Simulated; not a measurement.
# ZrMn2: a trial structure relaxed, part 2 of 3

Where does ZrMn2 go from the start given, structure listed in a database for this formula (P6_3/mmc, No. 194)?

DFT PBE, scalar-relativistic, plane waves, PAW. Earlier steps stand in the parts before.

### Step 3. A loose first relaxation

input.yaml reads:

```yaml
crystal:
  lattice:
    - [5.258017545, 0.0, 0.0]
    - [-2.6290087725, 4.5535767675, 0.0]
    - [0.0, 0.0, 8.6089466]
  atoms:
    - { symbol: Zr, position: [0.33333333, 0.66666667, 0.0615165], spin: -0.42 }
    - { symbol: Zr, position: [0.66666667, 0.33333333, 0.5615165], spin: -0.42 }
    - { symbol: Zr, position: [0.66666667, 0.33333333, 0.9384835], spin: -0.42 }
    - { symbol: Zr, position: [0.33333333, 0.66666667, 0.4384835], spin: -0.42 }
    - { symbol: Mn, position: [0.0, 0.0, 0.5], spin: -2.78 }
    - { symbol: Mn, position: [0.0, 0.0, 0.0], spin: -2.78 }
    - { symbol: Mn, position: [0.16638945, 0.33277891, 0.75], spin: 2.59 }
    - { symbol: Mn, position: [0.83361055, 0.16638945, 0.25], spin: 2.59 }
    - { symbol: Mn, position: [0.83361055, 0.66722109, 0.25], spin: 2.59 }
    - { symbol: Mn, position: [0.16638945, 0.83361055, 0.75], spin: 2.59 }
    - { symbol: Mn, position: [0.66722109, 0.83361055, 0.75], spin: 2.59 }
    - { symbol: Mn, position: [0.33277891, 0.16638945, 0.25], spin: 2.59 }
basis:
  ecutwfc: 420
kpoints:
  mp_grid: { grid: [6, 6, 2] }
hamiltonian:
  xc: pbe
scf:
  occupations: { method: gaussian, width: 0.1 }
  lower_state_search: "off"
output:
  forces: true
  stress: true
  eigenvalues: true
  populations: true
magnetization:
  spin_polarized: true
relax:
  adjacent_minimum: "off"
  f_tol: 0.04
  max_steps: 70
  cell: { stress_tol: 0.4 }
```

Launch:

```console
> dft run input.yaml --threads 1 --pin off --max-ram 2560MiB --backend cpu --events-out ev --progress --plain --runs-dir out
```

Standard output:

```text
Warning: RAYON_NUM_THREADS=1 ignored (pool sized by the plan → 1); use --threads N
Engine: dft, aarch64-unknown-linux-gnu
Pseudopotentials: kind: paw
Pseudopotential: Zr, paw, valence charge 12, recommended cutoff 420 eV (normal), Zr.paw
Pseudopotential: Mn, paw, valence charge 15, recommended cutoff 420 eV (normal), Mn.paw
Functional definition: PBE
  parameter kappa = 0.804
  parameter beta = 0.06672455060314922
  exchange = pbe_x(kappa = kappa, mu = beta*pi^2/3)
  correlation = pbe_c(beta = beta)
Crystal: 12 atoms, lattice volume = 206.122 Å³
Basis set: ecut = 420 eV, 4007 PW (Γ), exchange–correlation on 72×72×120 points (8 copies of the dense FFT grid, shifted against one another)
Bands: 115, of which v1, the nominal top of the filled ones, is band 84 counted from 1 (83 counted from 0)
Symmetry: 24 space group operations
Space group: P63/mmc (ITA 194), of the structure as read, at distance tolerance 5.9e-5 Å
Magnetic group: BNS 194.263 (UNI 1493), of the structure as read, at distance tolerance 5.9e-5 Å
k-points: 14 of 72
Non-local potential: Zr, projectors of the file, l = 0: 3, l = 1: 2, l = 2: 2, l = 3: 2
Non-local potential: Mn, projectors of the file, l = 0: 3, l = 1: 2, l = 2: 3, l = 3: 1
PAW form: soft (Blöchl's): semilocal exchange-correlation on the pseudo side does not see the compensation charge
PAW one-centre angular grid: Zr, 590 points (default); XC on 64 Gauss nodes
PAW one-centre angular grid: Mn, 590 points (default); XC on 64 Gauss nodes
Initial density: superposition of atomic densities (chi_scale 0.1, normalization cell)
Starting moments: Σ|m| = 22.78 μB on 12 of 12 sites
Initial wavefunctions: pseudopotential atomic-orbital guess
Functional: x = pbe(κ = 0.804, μ = 0.2195149727645171), c = pbe(β = 0.06672455060314922)
SCF iter   1: F=—  HF=-47928.758113 eV  |F-HF|=—  |Δ(HF+E_count)|=         —  Δρ=5.07e-2 (↑2.40e-2 ↓5.07e-2)  dr2=2.16e1  dr2_m=1.16e0  M=6.974 μB ∫|m|=19.531 μB  β_m=0.30  ethr=3.10e-3  ⟨swp⟩=4.0  Hψ=9401  notcnv=0  defer=11
preconditioner: auto → Kerker (q_TF=auto, 2.637 Å⁻¹)  [metal: Δε(μ)=0.010 eV  Ē_g=4.286 eV  σ=0.100 eV  W_gap=0.06  n_scr=66 (ndim 8)  ℏωp=21.9 eV  f_vac=0.000  D(μ)=10.15/eV (n_scr^D=98)]
spin=Collinear: Kerker preconditioning applied to the charge; magnetization (m = ρ↑ − ρ↓) channel mixes plain (no charge-response kernel on spin).
SCF iter   2: F=—  HF=-47927.865969 eV  |F-HF|=—  |Δ(HF+E_count)|=   8.92e-1  Δρ=6.13e-2 (↑6.13e-2 ↓2.33e-2)  dr2=1.61e1  dr2_m=1.25e0  M=7.263 μB ∫|m|=18.881 μB  β_m=0.30  ethr=3.10e-3  ⟨swp⟩=2.1  Hψ=4035  notcnv=0  defer=604
SCF iter   3: F=—  HF=-47927.622552 eV  |F-HF|=—  |Δ(HF+E_count)|=   2.43e-1  Δρ=4.75e-2 (↑2.92e-2 ↓4.75e-2)  dr2=1.70e1  dr2_m=3.18e-1  M=6.723 μB ∫|m|=19.710 μB  β_m=0.30  ethr=3.10e-3  ⟨swp⟩=3.6  Hψ=4872  notcnv=0  defer=597
SCF iter   4: F=—  HF=-47926.384618 eV  |F-HF|=—  |Δ(HF+E_count)|=    1.24e0  Δρ=1.26e-2 (↑1.26e-2 ↓9.69e-3)  dr2=1.14e0  dr2_m=7.08e-2  M=6.987 μB ∫|m|=20.168 μB  β_m=1.00  ethr=3.10e-3  ⟨swp⟩=2.5  Hψ=4688  notcnv=0  defer=588
SCF iter   5: F=—  HF=-47926.482965 eV  |F-HF|=—  |Δ(HF+E_count)|=   9.83e-2  Δρ=7.79e-3 (↑5.26e-3 ↓7.79e-3)  dr2=1.69e-1  dr2_m=5.42e-2  M=6.877 μB ∫|m|=21.089 μB  β_m=1.00  ethr=6.77e-4  ⟨swp⟩=2.4  Hψ=3893  notcnv=0  defer=596
SCF iter   6: F=—  HF=-47926.529161 eV  |F-HF|=—  |Δ(HF+E_count)|=   4.62e-2  Δρ=6.65e-3 (↑6.65e-3 ↓5.27e-3)  dr2=6.57e-1  dr2_m=4.17e-3  M=6.830 μB ∫|m|=21.291 μB  β_m=1.00  ethr=1.01e-4  ⟨swp⟩=2.5  Hψ=4722  notcnv=0  defer=599
SCF iter   7: F=—  HF=-47926.487549 eV  |F-HF|=—  |Δ(HF+E_count)|=   4.16e-2  Δρ=2.63e-3 (↑2.63e-3 ↓2.06e-3)  dr2=1.97e-3  dr2_m=9.92e-3  M=6.808 μB ∫|m|=21.593 μB  β_m=1.00  ethr=1.01e-4  ⟨swp⟩=2.2  Hψ=4139  notcnv=0  defer=600
SCF iter   8: F=—  HF=-47926.492303 eV  |F-HF|=—  |Δ(HF+E_count)|=   4.75e-3  Δρ=1.43e-3 (↑1.43e-3 ↓8.58e-4)  dr2=1.44e-3  dr2_m=2.31e-3  M=6.814 μB ∫|m|=21.781 μB  β_m=1.00  ethr=1.17e-6  ⟨swp⟩=2.1  Hψ=4509  notcnv=0  defer=597
SCF iter   9: F=—  HF=-47926.499802 eV  |F-HF|=—  |Δ(HF+E_count)|=   7.50e-3  Δρ=7.99e-4 (↑5.22e-4 ↓7.99e-4)  dr2=3.40e-4  dr2_m=7.34e-4  M=6.822 μB ∫|m|=21.887 μB  β_m=0.30  ethr=8.60e-7  ⟨swp⟩=2.0  Hψ=4462  notcnv=0  defer=597
Mixer restart at iter 9: flushing history
spin-set hold released at iteration 9 (site moments contracting): the magnetisation degrees of freedom join the quasi-Newton model from the next iteration; the mixer history was flushed
SCF iter  10: F=—  HF=-47926.507629 eV  |F-HF|=—  |Δ(HF+E_count)|=   7.83e-3  Δρ=1.02e-3 (↑1.02e-3 ↓8.38e-4)  dr2=3.60e-4  dr2_m=1.58e-3  M=6.828 μB ∫|m|=21.948 μB  β_m=0.65  ethr=2.02e-7  ⟨swp⟩=2.0  Hψ=4985  notcnv=0  defer=597
SCF iter  11: F=—  HF=-47926.521894 eV  |F-HF|=—  |Δ(HF+E_count)|=   1.43e-2  Δρ=3.94e-3 (↑2.62e-3 ↓3.94e-3)  dr2=1.08e-1  dr2_m=1.22e-3  M=6.887 μB ∫|m|=22.129 μB  β_m=0.24  ethr=2.02e-7  ⟨swp⟩=2.9  Hψ=5468  notcnv=0  defer=597  recentre
SCF iter  12: F=—  HF=-47926.515492 eV  |F-HF|=—  |Δ(HF+E_count)|=   6.40e-3  Δρ=1.51e-3 (↑1.51e-3 ↓6.83e-4)  dr2=3.04e-3  dr2_m=2.09e-3  M=6.841 μB ∫|m|=22.097 μB  β_m=0.33  ethr=2.02e-7  ⟨swp⟩=2.8  Hψ=5560  notcnv=0  defer=597
SCF iter  13: F=—  HF=-47926.518426 eV  |F-HF|=—  |Δ(HF+E_count)|=   2.93e-3  Δρ=7.98e-4 (↑7.98e-4 ↓6.17e-4)  dr2=2.23e-3  dr2_m=4.96e-4  M=6.865 μB ∫|m|=22.310 μB  β_m=0.33  ethr=2.02e-7  ⟨swp⟩=2.1  Hψ=5017  notcnv=0  defer=594
SCF iter  14: F=—  HF=-47926.518670 eV  |F-HF|=—  |Δ(HF+E_count)|=   2.43e-4  Δρ=1.84e-4 (↑1.82e-4 ↓1.84e-4)  dr2=6.78e-5  dr2_m=4.74e-5  M=6.873 μB ∫|m|=22.434 μB  β_m=0.67  ethr=2.02e-7  ⟨swp⟩=2.0  Hψ=4519  notcnv=0  defer=594
SCF iter  15: F=—  HF=-47926.518889 eV  |F-HF|=—  |Δ(HF+E_count)|=   2.19e-4  Δρ=1.61e-4 (↑1.61e-4 ↓1.00e-4)  dr2=7.81e-5  dr2_m=2.14e-5  M=6.871 μB ∫|m|=22.450 μB  β_m=0.83  ethr=4.04e-8  ⟨swp⟩=2.1  Hψ=4201  notcnv=0  defer=594
SCF iter  16: F=—  HF=-47926.518906 eV  |F-HF|=—  |Δ(HF+E_count)|=   1.73e-5  Δρ=8.72e-5 (↑8.72e-5 ↓4.47e-5)  dr2=4.12e-5  dr2_m=1.59e-6  M=6.869 μB ∫|m|=22.474 μB  β_m=0.90  ethr=4.04e-8  ⟨swp⟩=2.0  Hψ=3675  notcnv=0  defer=594
SCF iter  17: F=—  HF=-47926.518904 eV  |F-HF|=—  |Δ(HF+E_count)|=   2.12e-6  Δρ=2.04e-5 (↑2.04e-5 ↓6.99e-6)  dr2=1.15e-6  dr2_m=1.88e-7  M=6.868 μB ∫|m|=22.476 μB  β_m=0.91  ethr=2.45e-8  ⟨swp⟩=2.0  Hψ=3219  notcnv=0  defer=594
SCF iter  18: F=—  HF=-47926.518904 eV  |F-HF|=—  |Δ(HF+E_count)|=   7.12e-8  Δρ=1.34e-5 (↑1.09e-5 ↓1.34e-5)  dr2=1.39e-6  dr2_m=3.51e-8  M=6.868 μB ∫|m|=22.475 μB  β_m=0.96  ethr=6.85e-10  ⟨swp⟩=2.0  Hψ=4227  notcnv=0  defer=594
SCF iter  19: F=—  HF=-47926.518904 eV  |F-HF|=—  |Δ(HF+E_count)|=   4.87e-8  Δρ=7.47e-6 (↑2.84e-6 ↓7.47e-6)  dr2=2.44e-7  dr2_m=1.25e-8  M=6.868 μB ∫|m|=22.474 μB  β_m=0.98  ethr=6.85e-10  ⟨swp⟩=1.5  Hψ=2761  notcnv=0  defer=594
SCF iter  20: F=-47926.518904 eV  HF=-47926.518904 eV  |F-HF|=1.78e-8  |Δ(HF+E_count)|=   6.82e-9  Δρ=2.11e-6 (↑2.11e-6 ↓1.10e-6)  dr2=2.01e-8  dr2_m=1.06e-9  M=6.867 μB ∫|m|=22.474 μB  ethr=5.95e-11  ⟨swp⟩=9.1  Hψ=12790  notcnv=0
SCF 1 converged in 20 iterations: F = -47926.518904 eV  dr2 = 2.01e-8
relax step   1: F+E_penalty+E_count = -47926.51890373 eV  Δ(F+E_penalty+E_count) = +0.000e0 eV  max|allowed force component| = 3.120e-1 eV/Å  Δτ_max = 0.0000 Å  P = -13.868 GPa  Ω = 206.122 Å³  (20 SCF iters, dr2 threshold 1.00e-7 eV, accepted)
[... from here on, the SCF cycles and remarks between the steps are left out ...]
relax step   2: F+E_penalty+E_count = -47928.01095162 eV  Δ(F+E_penalty+E_count) = -1.492e0 eV  max|allowed force component| = 1.799e-1 eV/Å  Δτ_max = 0.0228 Å  P = -6.891 GPa  Ω = 185.097 Å³  energy of the carried Pulay correction = +4.612e-3 eV  (17 SCF iters, dr2 threshold 1.20e-6 eV, accepted)
relax step   3: F+E_penalty+E_count = -47927.97093509 eV  Δ(F+E_penalty+E_count) = +4.002e-2 eV  max|allowed force component| = 1.245e0 eV/Å  Δτ_max = 0.1097 Å  P = +7.109 GPa  Ω = 166.629 Å³  energy of the carried Pulay correction = +9.094e-3 eV  (19 SCF iters, dr2 threshold 1.20e-6 eV, rejected (line search))
relax step   4: F+E_penalty+E_count = -47928.27875482 eV  Δ(F+E_penalty+E_count) = -2.678e-1 eV  max|allowed force component| = 1.730e-1 eV/Å  Δτ_max = 0.0034 Å  P = -2.813 GPa  Ω = 176.773 Å³  energy of the carried Pulay correction = +6.579e-3 eV  (26 SCF iters, accepted)
relax step   5: F+E_penalty+E_count = -47928.32282322 eV  Δ(F+E_penalty+E_count) = -4.407e-2 eV  max|allowed force component| = 7.870e-2 eV/Å  Δτ_max = 0.0153 Å  P = +0.353 GPa  Ω = 172.204 Å³  energy of the carried Pulay correction = +7.695e-3 eV  (17 SCF iters, dr2 threshold 1.20e-6 eV, accepted)
relax step   6: F+E_penalty+E_count = -47928.33706014 eV  Δ(F+E_penalty+E_count) = -1.424e-2 eV  max|allowed force component| = 1.270e-1 eV/Å  Δτ_max = 0.0041 Å  P = -0.084 GPa  Ω = 172.135 Å³  energy of the carried Pulay correction = +7.712e-3 eV  (20 SCF iters, dr2 threshold 1.20e-6 eV, accepted)
relax step   7: F+E_penalty+E_count = -47928.35881281 eV  Δ(F+E_penalty+E_count) = -2.175e-2 eV  max|allowed force component| = 1.373e-1 eV/Å  Δτ_max = 0.0083 Å  P = +0.959 GPa  Ω = 171.214 Å³  energy of the carried Pulay correction = +7.940e-3 eV  (23 SCF iters, dr2 threshold 1.20e-6 eV, accepted)
relax step   8: F+E_penalty+E_count = -47928.00246617 eV  Δ(F+E_penalty+E_count) = +3.563e-1 eV  max|allowed force component| = 7.329e-1 eV/Å  Δτ_max = 0.0778 Å  P = +5.324 GPa  Ω = 167.999 Å³  energy of the carried Pulay correction = +8.746e-3 eV  (16 SCF iters, dr2 threshold 1.20e-6 eV, rejected (line search))
relax step   9: F+E_penalty+E_count = -47928.38769410 eV  Δ(F+E_penalty+E_count) = -2.888e-2 eV  max|allowed force component| = 5.596e-2 eV/Å  Δτ_max = 0.0160 Å  P = +0.911 GPa  Ω = 171.579 Å³  energy of the carried Pulay correction = +7.850e-3 eV  (21 SCF iters, accepted)
relax step  10: F+E_penalty+E_count = -47928.39379250 eV  Δ(F+E_penalty+E_count) = -6.098e-3 eV  max|allowed force component| = 5.074e-2 eV/Å  Δτ_max = 0.0163 Å  P = -0.050 GPa  Ω = 172.990 Å³  energy of the carried Pulay correction = +7.501e-3 eV  (15 SCF iters, dr2 threshold 1.20e-6 eV, accepted)
relax step  11: F+E_penalty+E_count = -47928.39759412 eV  Δ(F+E_penalty+E_count) = -3.802e-3 eV  max|allowed force component| = 1.605e-2 eV/Å  Δτ_max = 0.0079 Å  P = -0.040 GPa  Ω = 172.821 Å³  energy of the carried Pulay correction = +7.543e-3 eV  (10 SCF iters, dr2 threshold 1.20e-6 eV, accepted)
relax step  12: F+E_penalty+E_count = -47928.39065313 eV  Δ(F+E_penalty+E_count) = +6.941e-3 eV  max|allowed force component| = 1.550e-2 eV/Å  Δτ_max = 0.0000 Å  P = -0.042 GPa  Ω = 172.821 Å³  stress off target by 2.43e-1 GPa  SCF on the basis re-selected at this cell (its energy is not comparable with the rows above)  (10 SCF iters)
basis re-selected at this cell: Δ(F+E_penalty+E_count) = +6.941e-3 eV, ΔP = -0.002 GPa vs the last step (what re-selecting the basis moved, of the pressure what is left beyond the Pulay correction that the steps carried, after the strain that the cell walked since its last selection, with what the two solves' SCF thresholds leave and, on support functions, any second-order correction that the steps lacked; it is no measure of the basis error at this ecutwfc). This SCF's stress stands 2.43e-1 GPa from its target on what of the cell is left free (relax.cell.stress_tol is 4.00e-1 GPa) and its largest allowed force component is 1.55e-2 eV/Å (relax.f_tol is 4.00e-2 eV/Å): within both
SCF converged after 10 iterations
Magnetization: 5.5720 μB (86.7860 up, 81.2140 down)
Absolute magnetization: 7.7889 μB (∫|ρ↑−ρ↓|, with the PAW one-centre terms)
Spin contamination: 0.4242 ħ² per cell (⟨S²⟩ above its minimum at these occupations)
Per-site moments (μB) at R_I (Å): [(-0.15569464074235348, 1.1938600041112064), (-0.1556946407423532, 1.193860004111206), (-0.15569464074235348, 1.193860004111206), (-0.15569464074235356, 1.1938600041112062), (1.4201002072640259, 1.0370136955981701), (1.4201002072640245, 1.0370136955981701), (0.6107286279863038, 0.9969286891718037), (0.6107286279863043, 0.9969286891718037), (0.6107286279863035, 0.9969286891718037), (0.6107286279863047, 0.9969286891718037), (0.6107286279863048, 0.9969286891718037), (0.6107286279863046, 0.9969286891718037)]
Free energy (F): -47928.390653 eV
Harris-Foulkes:  -47928.390653 eV  (|F-HF|=3.45e-9)
Internal energy: -47928.320708 eV  (E = F + TS)
E sigma→0 (E₀):  -47928.355681 eV
Entropy (-TS):   -0.069945 eV (-5.829 meV/atom)
Fermi energy:    17.520372 eV
--- Per-component energies (eV) ---
  E_band       = -1778.672301
  E_kinetic    = 3795.998595
  E_local      = -17544.670051  (includes V_loc(G=0)·N_el)
  E_nonlocal   = 2215.119892
  E_hartree    = 7187.380587
  E_xc         = -1572.813974
  E_vxc        = -1950.391613  (∫ρ·V_xc dr)
  E_paw        = -22189.419587  (= ΣΔE_a)
  E_vpaw       = -2669.499568  (= ΣTr[D̂ρ^β])
  E_aug_tail   = 0.000031  (compensation charges beyond the density's cutoff)
  E_ewald      = -19819.916201
  E_smearing   = -0.069945  (= −TS)
  E_closure    = -0.000000  (closes the sum)
  Σ components = -47928.390653   (vs F -47928.390653, Δ=0.00e0)
--- Forces (eV/Å), atoms counted from 1 ---
  atom   1  Zr    -0.00000000     0.00000000     0.01550123
  atom   2  Zr     0.00000000    -0.00000000     0.01550123
  atom   3  Zr    -0.00000000    -0.00000000    -0.01550123
  atom   4  Zr    -0.00000000     0.00000000    -0.01550123
  atom   5  Mn    -0.00000000    -0.00000000     0.00000000
  atom   6  Mn     0.00000000    -0.00000000    -0.00000000
  atom   7  Mn     0.00000000    -0.01192341    -0.00000000
  atom   8  Mn     0.01032598    -0.00596171    -0.00000000
  atom   9  Mn    -0.00000000     0.01192341     0.00000000
  atom  10  Mn    -0.01032598     0.00596171     0.00000000
  atom  11  Mn     0.01032598     0.00596171     0.00000000
  atom  12  Mn    -0.01032598    -0.00596171    -0.00000000
  max |Σ_I F_I| component: 7.81e-18 eV/Å
--- Stress (GPa, compression-positive) ---
       -0.184932       0.000000       0.000000
        0.000000      -0.184932       0.000000
        0.000000       0.000000       0.242691
  P = ⅓ Tr σ = -0.0424 GPa (-0.424 kbar)
--- Band table (eV; the first three rows and the last of 28) ---
  k-point 0 ↑: bands = ["-62.1805", "-62.1754", "-61.9138", "-61.9086", "-61.8305", "-61.8305", "-61.8305", "-61.8305", "-31.1138", "-31.0243", "-30.9807", "-30.9390", "-30.9390", "-30.9222", "-30.9222", "-30.8012", "-30.7990", "-30.7523", "-30.7273", "-30.7273", "-30.7157", "-30.7157", "-30.6192", "-30.5793", "-30.5582", "-30.5582", "-30.5416", "-30.5379", "-30.5267", "-30.5267", "-30.4367", "-30.4367", "-30.4063", "-30.4063", "-30.4036", "-30.4036", "-9.0190", "-9.0190", "-8.9936", "-8.9869", "-8.9787", "-8.9787", "-8.5949", "-8.5748", "-8.5544", "-8.5544", "-8.5093", "-8.5093", "10.4510", "12.4476", "13.0306", "13.4890", "14.0013", "14.0013", "14.0181", "14.0764", "14.1904", "14.1904", "14.6606", "14.7410", "14.9197", "14.9197", "15.2313", "15.2313", "15.3480", "15.3480", "15.4015", "15.6315", "15.6315", "15.6968", "15.6968", "16.2328", "16.2328", "16.2775", "16.6198", "16.6198", "17.0332", "17.0841", "17.0841", "17.1614", "17.1614", "17.4037", "17.4037", "17.4202", "17.5278", "17.5628", "17.5628", "17.5959", "17.7877", "17.7889", "17.7889", "17.9297", "17.9297", "18.2712", "18.2712", "18.4676", "18.4995", "18.4995", "19.1067", "19.1067", "19.2568", "19.2571", "19.6746", "19.6746", "19.7051", "19.7051", "20.8303", "21.1109", "22.0306", "22.1872", "22.1872", "22.2115", "22.2115", "23.8216", "23.8216"]
[... 3 lines left out ...]
--- Relaxed structure (11 steps of the walk, 9 accepted, 1 SCFs on fresh bases) ---
  F+E_penalty+E_count = -47928.39065313 eV   max|allowed force component| = 1.550e-2 eV/Å   (the final SCF, on the basis selected at the relaxed cell)
  cell:  # Å, volume = 172.8208 Å³
    - [4.929223962598178, 1.2105578492145054e-33, -6.982213725214341e-34]
    - [-2.464611981299089, 4.268833172553019, -9.142851130191598e-18]
    - [-1.1431971193670035e-33, -1.7285382715675412e-17, 8.213122668988756]
  atoms:
    - { symbol: Zr, position: [0.3333333333333333, 0.6666666666666666, 0.06412132734654734] }
    - { symbol: Zr, position: [0.6666666666666665, 0.3333333333333333, 0.5641213273465473] }
    - { symbol: Zr, position: [0.6666666666666665, 0.3333333333333333, 0.9358786726534523] }
    - { symbol: Zr, position: [0.3333333333333333, 0.6666666666666666, 0.43587867265345265] }
    - { symbol: Mn, position: [2.2889050975794825e-20, 5.952475536494923e-20, 0.49999999999999994] }
    - { symbol: Mn, position: [2.2889050975794292e-20, 5.952475536494844e-20, 8.395933694415863e-21] }
    - { symbol: Mn, position: [0.16990011405630473, 0.3398002281126095, 0.75] }
    - { symbol: Mn, position: [0.8300998859436952, 0.16990011405630473, 0.24999999999999997] }
    - { symbol: Mn, position: [0.8300998859436952, 0.6601997718873904, 0.24999999999999997] }
    - { symbol: Mn, position: [0.1699001140563046, 0.8300998859436951, 0.75] }
    - { symbol: Mn, position: [0.6601997718873903, 0.8300998859436951, 0.75] }
    - { symbol: Mn, position: [0.33980022811260946, 0.16990011405630473, 0.24999999999999997] }
--- Löwdin populations: 12 sites ---
  site symbol       q [e]    m [muB]
     0     Zr     11.9854    -0.2876
     1     Zr     11.9854    -0.2876
     2     Zr     11.9854    -0.2876
     3     Zr     11.9854    -0.2876
     4     Mn     14.7502     1.5213
     5     Mn     14.7502     1.5213
     6     Mn     14.8147     0.6455
     7     Mn     14.8147     0.6455
     8     Mn     14.8147     0.6455
     9     Mn     14.8147     0.6455
    10     Mn     14.8147     0.6455
    11     Mn     14.8147     0.6455
  spilling = 0.009940 (of n_electrons = 168.000000)
```

Wall time 16 min (1 thread of Arm Neoverse V1, shared host); peak memory 0.91 GiB.

Relaxation path:

```csv
step,energy from step 1 (eV/cell),largest force component (eV/Å),pressure (GPa),volume (Å³)
1,0.0000,0.3120,-13.87,206.12
2,-1.4920,0.1799,-6.89,185.10
3,-1.4520,1.2446,7.11,166.63
4,-1.7599,0.1730,-2.81,176.77
5,-1.8039,0.0787,0.35,172.20
6,-1.8182,0.1270,-0.08,172.13
7,-1.8399,0.1373,0.96,171.21
8,-1.4836,0.7329,5.32,168.00
9,-1.8688,0.0560,0.91,171.58
10,-1.8749,0.0507,-0.05,172.99
11,-1.8787,0.0161,-0.04,172.82
12,-1.8717,0.0155,-0.04,172.82
```

Step 1 is the start. Step 12 repeats the geometry before it on a plane-wave basis chosen anew for that cell, so its energy need not be comparable with the rows above. Steps 3, 8 were tried and not accepted.

|  | before | after | change |
| --- | --- | --- | --- |
| a (Å) | 5.258 | 4.929 | -6.3 % |
| b (Å) | 5.258 | 4.929 | -6.3 % |
| c (Å) | 8.609 | 8.213 | -4.6 % |
| volume (Å³/atom) | 17.18 | 14.40 | -16.2 % |
| shortest distance (Å) | 2.625 | 2.417 | -7.9 % |
| space group (0.01 Å) | P6_3/mmc | P6_3/mmc | same |

The run keeps the 24 symmetry operations of the start, so it could not have lowered the symmetry.

By site:

| atom | moment in the atom's sphere (μB) | Löwdin electrons |
| --- | --- | --- |
| Zr1 | -0.16 | 11.99 |
| Zr2 | -0.16 | 11.99 |
| Zr3 | -0.16 | 11.99 |
| Zr4 | -0.16 | 11.99 |
| Mn5 | 1.42 | 14.75 |
| Mn6 | 1.42 | 14.75 |
| Mn7 | 0.61 | 14.81 |
| Mn8 | 0.61 | 14.81 |
| Mn9 | 0.61 | 14.81 |
| Mn10 | 0.61 | 14.81 |
| Mn11 | 0.61 | 14.81 |
| Mn12 | 0.61 | 14.81 |

The Löwdin counts miss 1.67 of the 168 electrons, which the atomic orbitals do not span, so they are no charges.

[end of part 2 of 3]
